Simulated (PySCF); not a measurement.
# GeSe: a composite coupled-cluster curve

What constants does extrapolated CCSD(T) give for GeSe, and what does each step add?

Program: PySCF 2.14.0. Level of theory: CCSD(T) on RHF, scalar-relativistic core potentials. These are calculated values, not measurements.

## (1) The job

| Item | Value |
| --- | --- |
| molecule | GeSe |
| state | singlet, unpaired electrons none |
| smaller basis | Ge cc-pwCVDZ-PP with ECP10, Se aug-cc-pVDZ-PP with ECP10 |
| larger basis | Ge cc-pwCVTZ-PP with ECP10, Se aug-cc-pVTZ-PP with ECP10 |
| frozen core orbitals | 13 |
| extrapolation | correlation as n⁻³ (n = 2, 3), Hartree–Fock as (n+1)·exp(−9√n) |
| corrections | core–valence correlation |
| distances (Å) | 1.8905, 1.9765, 2.0624, 2.1483, 2.2343, 2.3417, 2.4491 |
| masses (u) | 73.9212, 79.9165 |
| dissociation limit | Ge + Se |

Launch:

```console
$ OMP_NUM_THREADS=4 python comp.py task.json out
```

## (2) The runs

**Question.** What will these runs give? Wanted: for each run, Re; ωe; ωexe; αe; De.

As calculated:

```csv
level,Re (Å),ωe (cm⁻¹),ωexe (cm⁻¹),αe (cm⁻¹),De (eV)
"CCSD(T), smaller basis",2.1649,391.3,0.871,0.000284,4.702
"CCSD(T), larger basis",2.1475,399.3,0.847,0.000281,4.967
HF/CBS,2.1150,439.9,0.720,0.000243,2.736
MP2/CBS,2.1316,410.9,0.727,0.000268,5.225
CCSD/CBS,2.1273,420.4,0.751,0.000259,4.738
CCSD(T)/CBS,2.1426,402.4,0.841,0.000280,5.081
CCSD(T)/CBS+CV,2.1351,404.3,0.851,0.000284,5.138
```

Differences from the measured constants:

```csv
level,Re (mÅ),ωe (%)
"CCSD(T), smaller basis",+30,-4.3
"CCSD(T), larger basis",+13,-2.3
HF/CBS,-20,+7.6
MP2/CBS,-3,+0.5
CCSD/CBS,-7,+2.9
CCSD(T)/CBS,+8,-1.6
CCSD(T)/CBS+CV,0,-1.1
```

The last step gives Re = 2.1351 Å, ωe = 404.3 cm⁻¹ and De = 5.138 eV; the smaller basis alone is off from it by +29.8 mÅ and -0.44 eV. Near the minimum the mean field binds by 2.72 eV and correlation adds 2.36 eV of binding. Measured (Huber and Herzberg, Constants of Diatomic Molecules, 1979): Re = 2.134629 Å, ωe = 408.7 cm⁻¹, so the last step misses by +0.5 mÅ and -4.4 cm⁻¹. T1 is 0.024, large enough to doubt a single reference. Spin–orbit coupling and excitations beyond (T) are left out.

**Sources of the measured values.**

Huber and Herzberg, Constants of Diatomic Molecules, 1979 reports, for the gas: bond length Re 2.13463 Å; harmonic wavenumber ωe 408.7 cm⁻¹.
